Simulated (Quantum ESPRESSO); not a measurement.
# AlPt (Pm-3m) in Quantum ESPRESSO: notebook, part 3 of 4

Quantum ESPRESSO 7.5. Earlier steps stand in the parts before.

**4. Phonons, LDA**

The input, pw.in:

```
&CONTROL
  calculation = 'scf'
  prefix = 'pwscf'
  outdir = './tmp'
  pseudo_dir = './pseudo'
  tprnfor = .true.
  tstress = .true.
  disk_io = 'low'
/
&SYSTEM
  ibrav = 0
  nat = 2
  ntyp = 2
  ecutwfc = 52
  ecutrho = 312
  nbnd = 12
  occupations = 'smearing'
  smearing = 'mp'
  degauss = 0.01999163
/
&ELECTRONS
  conv_thr = 4d-10
  electron_maxstep = 120
  mixing_beta = 0.5
/
ATOMIC_SPECIES
Pt   195.0840 Pt.LDA_PW-JTH.UPF
Al    26.9815 Al.LDA_PW-JTH.UPF
CELL_PARAMETERS angstrom
   3.0915460000    0.0000000000    0.0000000000
   0.0000000000    3.0915460000    0.0000000000
   0.0000000000    0.0000000000    3.0915460000
ATOMIC_POSITIONS crystal
Pt     0.5000000000    0.5000000000    0.5000000000
Al     0.0000000000    0.0000000000    0.0000000000
K_POINTS automatic
9 9 9 0 0 0
```

The input, relax.in:

```
&CONTROL
  calculation = 'vc-relax'
  prefix = 'pwscf'
  outdir = './tmp'
  pseudo_dir = './pseudo'
  tprnfor = .true.
  tstress = .true.
  disk_io = 'low'
  nstep = 40
  forc_conv_thr = 0.0001
  etot_conv_thr = 1d-06
/
&SYSTEM
  ibrav = 0
  nat = 2
  ntyp = 2
  ecutwfc = 52
  ecutrho = 312
  nbnd = 12
  occupations = 'smearing'
  smearing = 'mp'
  degauss = 0.01999163
/
&ELECTRONS
  conv_thr = 4d-10
  electron_maxstep = 120
  mixing_beta = 0.5
/
&IONS
  ion_dynamics = 'bfgs'
/
&CELL
  cell_dynamics = 'bfgs'
  press = 0
  press_conv_thr = 0.2
/
ATOMIC_SPECIES
Pt   195.0840 Pt.LDA_PW-JTH.UPF
Al    26.9815 Al.LDA_PW-JTH.UPF
CELL_PARAMETERS angstrom
   3.0915460000    0.0000000000    0.0000000000
   0.0000000000    3.0915460000    0.0000000000
   0.0000000000    0.0000000000    3.0915460000
ATOMIC_POSITIONS crystal
Pt     0.5000000000    0.5000000000    0.5000000000
Al     0.0000000000    0.0000000000    0.0000000000
K_POINTS automatic
9 9 9 0 0 0
```

The input, scf2.in:

```
&CONTROL
  calculation = 'scf'
  prefix = 'pwscf'
  outdir = './tmp'
  pseudo_dir = './pseudo'
  tprnfor = .true.
  tstress = .true.
  disk_io = 'low'
/
&SYSTEM
  ibrav = 0
  nat = 2
  ntyp = 2
  ecutwfc = 52
  ecutrho = 312
  nbnd = 12
  occupations = 'smearing'
  smearing = 'mp'
  degauss = 0.01999163
/
&ELECTRONS
  conv_thr = 1d-13
  electron_maxstep = 120
  mixing_beta = 0.5
  startingpot = 'file'
  startingwfc = 'file'
/
ATOMIC_SPECIES
Pt   195.0840 Pt.LDA_PW-JTH.UPF
Al    26.9815 Al.LDA_PW-JTH.UPF
CELL_PARAMETERS angstrom
   3.0370517216    0.0000000000    0.0000000000
   0.0000000000    3.0370517216    0.0000000000
   0.0000000000    0.0000000000    3.0370517216
ATOMIC_POSITIONS crystal
Pt     0.5000000000    0.5000000000    0.5000000000
Al     0.0000000000    0.0000000000    0.0000000000
K_POINTS automatic
9 9 9 0 0 0
```

The input, ph.in:

```
phonons of AlPt
&INPUTPH
  prefix = 'pwscf'
  outdir = './tmp'
  tr2_ph = 1d-18
  fildyn = 'dyn'
  niter_ph = 90
  alpha_mix(1) = 0.4
/
0.0000000000 0.0000000000 0.0000000000
```

The input, dynmat.in:

```
&INPUT
  fildyn = 'dyn'
  asr = 'crystal'
  filout = 'dynmat.disp'
  fileig = 'dynmat.eig'
/
```

Potentials or basis: JTH 2.0 LDA.

Command:

```console
OMP_NUM_THREADS=1 pw.x -in pw.in > pw.out
OMP_NUM_THREADS=1 pw.x -in relax.in > relax.out
OMP_NUM_THREADS=1 pw.x -in scf2.in > scf2.out
OMP_NUM_THREADS=1 ph.x -in ph.in > ph.out
OMP_NUM_THREADS=1 dynmat.x -in dynmat.in > dynmat.out
```

pw.out:

```text
This program is part of the open-source Quantum ESPRESSO suite
     for quantum simulation of materials; please cite
         "P. Giannozzi et al., J. Phys.:Condens. Matter 21 395502 (2009);
         "P. Giannozzi et al., J. Phys.:Condens. Matter 29 465901 (2017);
         "P. Giannozzi et al., J. Chem. Phys. 152 154105 (2020);
     in publications or presentations arising from this work. More details at

     file Pt.LDA_PW-JTH.UPF: wavefunction(s)  6S 0S 6P 0P 5D 0D renormalized
     file Al.LDA_PW-JTH.UPF: wavefunction(s)  3S 0S 3P 0P renormalized
     Message from routine setup:
     using ibrav=0 with symmetry is DISCOURAGED, use correct ibrav instead

     G-vector sticks info
     --------------------
     sticks:   dense  smooth     PW     G-vecs:    dense   smooth      PW
     Sum         853     561    177                18613    10059    1743

     Using Slab Decomposition

     bravais-lattice index     =            0
     lattice parameter (alat)  =       5.8422  a.u.
     unit-cell volume          =     199.3994 (a.u.)^3
     number of atoms/cell      =            2
     number of atomic types    =            2
     number of electrons       =        13.00
     number of Kohn-Sham states=           12
     kinetic-energy cutoff     =      52.0000  Ry
     charge density cutoff     =     312.0000  Ry
     scf convergence threshold =      4.0E-10
     mixing beta               =       0.5000
     number of iterations used =            8  plain     mixing
     Exchange-correlation= SLA PW NOGX NOGC
                           (   1   4   0   0   0   0   0)

     celldm(1)=   5.842175  celldm(2)=   0.000000  celldm(3)=   0.000000
     celldm(4)=   0.000000  celldm(5)=   0.000000  celldm(6)=   0.000000

     crystal axes: (cart. coord. in units of alat)
               a(1) = (   1.000000   0.000000   0.000000 )
               a(2) = (   0.000000   1.000000   0.000000 )
               a(3) = (   0.000000   0.000000   1.000000 )

     reciprocal axes: (cart. coord. in units 2 pi/alat)
               b(1) = (  1.000000  0.000000  0.000000 )
               b(2) = (  0.000000  1.000000  0.000000 )
               b(3) = (  0.000000  0.000000  1.000000 )

     PseudoPot. # 1 for Pt read from file:
     Pt.LDA_PW-JTH.UPF
     Pseudo is Projector augmented-wave + core cor, Zval = 10.0
     Generated using ATOMPAW code
     Shape of augmentation charge: SINC**2
     Using radial grid of 1126 points,  6 beta functions with:
                l(1) =   0
                l(2) =   0
                l(3) =   1
                l(4) =   1
                l(5) =   2
                l(6) =   2
[... 27 lines left out ...]
                       cart. coord. in units 2pi/alat
        k(    1) = (   0.0000000   0.0000000   0.0000000), wk =   0.0027435
        k(    2) = (   0.0000000   0.0000000   0.1111111), wk =   0.0164609
        k(    3) = (   0.0000000   0.0000000   0.2222222), wk =   0.0164609
        k(    4) = (   0.0000000   0.0000000   0.3333333), wk =   0.0164609
        k(    5) = (   0.0000000   0.0000000   0.4444444), wk =   0.0164609
        k(    6) = (   0.0000000   0.1111111   0.1111111), wk =   0.0329218
[... 27 lines left out ...]
        k(   34) = (   0.3333333   0.4444444   0.4444444), wk =   0.0658436
        k(   35) = (   0.4444444   0.4444444   0.4444444), wk =   0.0219479

     Dense  grid:    18613 G-vectors     FFT dimensions: (  36,  36,  36)

     Smooth grid:    10059 G-vectors     FFT dimensions: (  27,  27,  27)

     Initial potential from superposition of free atoms

     starting charge      12.9978, renormalised to      13.0000

     negative rho (up, down):  1.503E-03 0.000E+00
     Starting wfcs are   26 randomized atomic wfcs

     Self-consistent Calculation

     iteration #  1     ecut=    52.00 Ry     beta= 0.50
     Davidson diagonalization with overlap
     ethr =  1.00E-02,  avg # of iterations =  4.2

     Threshold (ethr) on eigenvalues was too large:
     Diagonalizing with lowered threshold

     Davidson diagonalization with overlap
     ethr =  7.34E-04,  avg # of iterations =  2.6

     negative rho (up, down):  1.166E-03 0.000E+00
[... 19 lines left out ...]
     total energy              =    -764.62488927 Ry
     estimated scf accuracy    <       0.00157196 Ry

     iteration #  4     ecut=    52.00 Ry     beta= 0.50
     Davidson diagonalization with overlap
     c_bands:  1 eigenvalues not converged
     ethr =  1.21E-05,  avg # of iterations =  7.0

     negative rho (up, down):  8.360E-04 0.000E+00

     total energy              =    -764.62591590 Ry
     estimated scf accuracy    <       0.00006850 Ry
[... 64 lines left out ...]
     iteration # 12     ecut=    52.00 Ry     beta= 0.50
     Davidson diagonalization with overlap
     ethr =  1.18E-11,  avg # of iterations =  5.1

     negative rho (up, down):  8.333E-04 0.000E+00

     End of self-consistent calculation

          k = 0.0000 0.0000 0.0000 (  1237 PWs)   bands (ev):

     2.2084   8.1843   8.1843  11.1200  11.1200  11.1200  17.6117  17.6117
    17.6117  22.8673  22.8673  23.1109
[... 168 lines left out ...]
     7.2648   7.4529   7.4529  12.1142  12.1142  14.1314  14.6236  15.7881
    15.7881  18.9705  19.9600  19.9600

     the Fermi energy is    13.7191 ev

!    total energy              =    -764.62597916 Ry
     total all-electron energy =      -764.625979 Ry
     estimated scf accuracy    <          2.4E-11 Ry
     smearing contrib. (-TS)   =      -0.00018166 Ry
     internal energy E=F+TS    =    -764.62579750 Ry

     The total energy is F=E-TS. E is the sum of the following terms:
     one-electron contribution =      11.82443573 Ry
     hartree contribution      =       8.32234259 Ry
     xc contribution           =     -12.11560275 Ry
     ewald contribution        =     -61.17269145 Ry
     one-center paw contrib.   =    -711.48428162 Ry

     convergence has been achieved in  12 iterations

     negative rho (up, down):  8.333E-04 0.000E+00

     Forces acting on atoms (cartesian axes, Ry/au):

     atom    1 type  1   force =     0.00000000    0.00000000    0.00000000
     atom    2 type  2   force =     0.00000000    0.00000000    0.00000000

     Total force =     0.000000     Total SCF correction =     0.000000

     Computing stress (Cartesian axis) and pressure

     negative rho (up, down):  8.333E-04 0.000E+00
          total   stress  (Ry/bohr**3)                   (kbar)     P=     -100.99
  -0.00068653   0.00000000   0.00000000         -100.99        0.00        0.00
   0.00000000  -0.00068653   0.00000000            0.00     -100.99        0.00
   0.00000000   0.00000000  -0.00068653            0.00        0.00     -100.99

=------------------------------------------------------------------------------=
   JOB DONE.
=------------------------------------------------------------------------------=
```

relax.out:

```text
This program is part of the open-source Quantum ESPRESSO suite
     for quantum simulation of materials; please cite
         "P. Giannozzi et al., J. Phys.:Condens. Matter 21 395502 (2009);
         "P. Giannozzi et al., J. Phys.:Condens. Matter 29 465901 (2017);
         "P. Giannozzi et al., J. Chem. Phys. 152 154105 (2020);
[... 1889 lines left out ...]
   0.00000000   0.00000051   0.00000000            0.00        0.08        0.00
   0.00000000   0.00000000   0.00000051            0.00        0.00        0.08

=------------------------------------------------------------------------------=
   JOB DONE.
=------------------------------------------------------------------------------=
```

Run time: 2.9 min. Hardware: 1 thread of Arm Neoverse V1, shared host; peak memory 0.11 GiB.

What came out:

```yaml
Free_energy: -10403.3171 eV
Relaxed_volume: 14.01 Å³/atom
Relaxed_cell: a = 3.037 Å, b = 3.037 Å, c = 3.037 Å, α = 90.00°, β = 90.00°, γ = 90.00°
Space_group_after_relaxing_to_0.05_Å: Pm-3m (No. 221)
Pressure_after_relaxing: 0.0 GPa
Band_gap_on_the_k_mesh: none (metal or under the smearing width)
Highest_phonon_frequency_at_Γ: 228 cm⁻¹
```

Step by step:
```
step  energy change (eV)  largest force (eV/Å)  pressure (GPa)  volume (Å³)
   1              0.0000                0.0000          -10.10        29.55
   2             -0.0509                0.0000           -0.31        28.05
   3             -0.0509                0.0000            0.04        28.01
   4             -0.0509                0.0000            0.00        28.01
```

Final structure:
```
Pt Al
1.0
     3.03705    0.00000    0.00000
     0.00000    3.03705    0.00000
     0.00000    0.00000    3.03705
Pt Al
1 1
Cartesian
  1.5185 1.5185 1.5185
  0.0000 0.0000 0.0000
```

Phonon frequencies in cm⁻¹ (negative: imaginary):
```tsv
q point	frequencies
(0.000, 0.000, 0.000)	0 0 0 228 228 228
```

Optical modes at Γ, degenerate ones joined:
| cm⁻¹ | components | symmetry | active in |
| --- | --- | --- | --- |
| 228 | 3 | T1u | IR |

Caveat: the mesh is thin for the phonons of a metal. The run has no spin-orbit coupling, so splittings on Pt are missing.

(Part 3 of 4 ends here.)
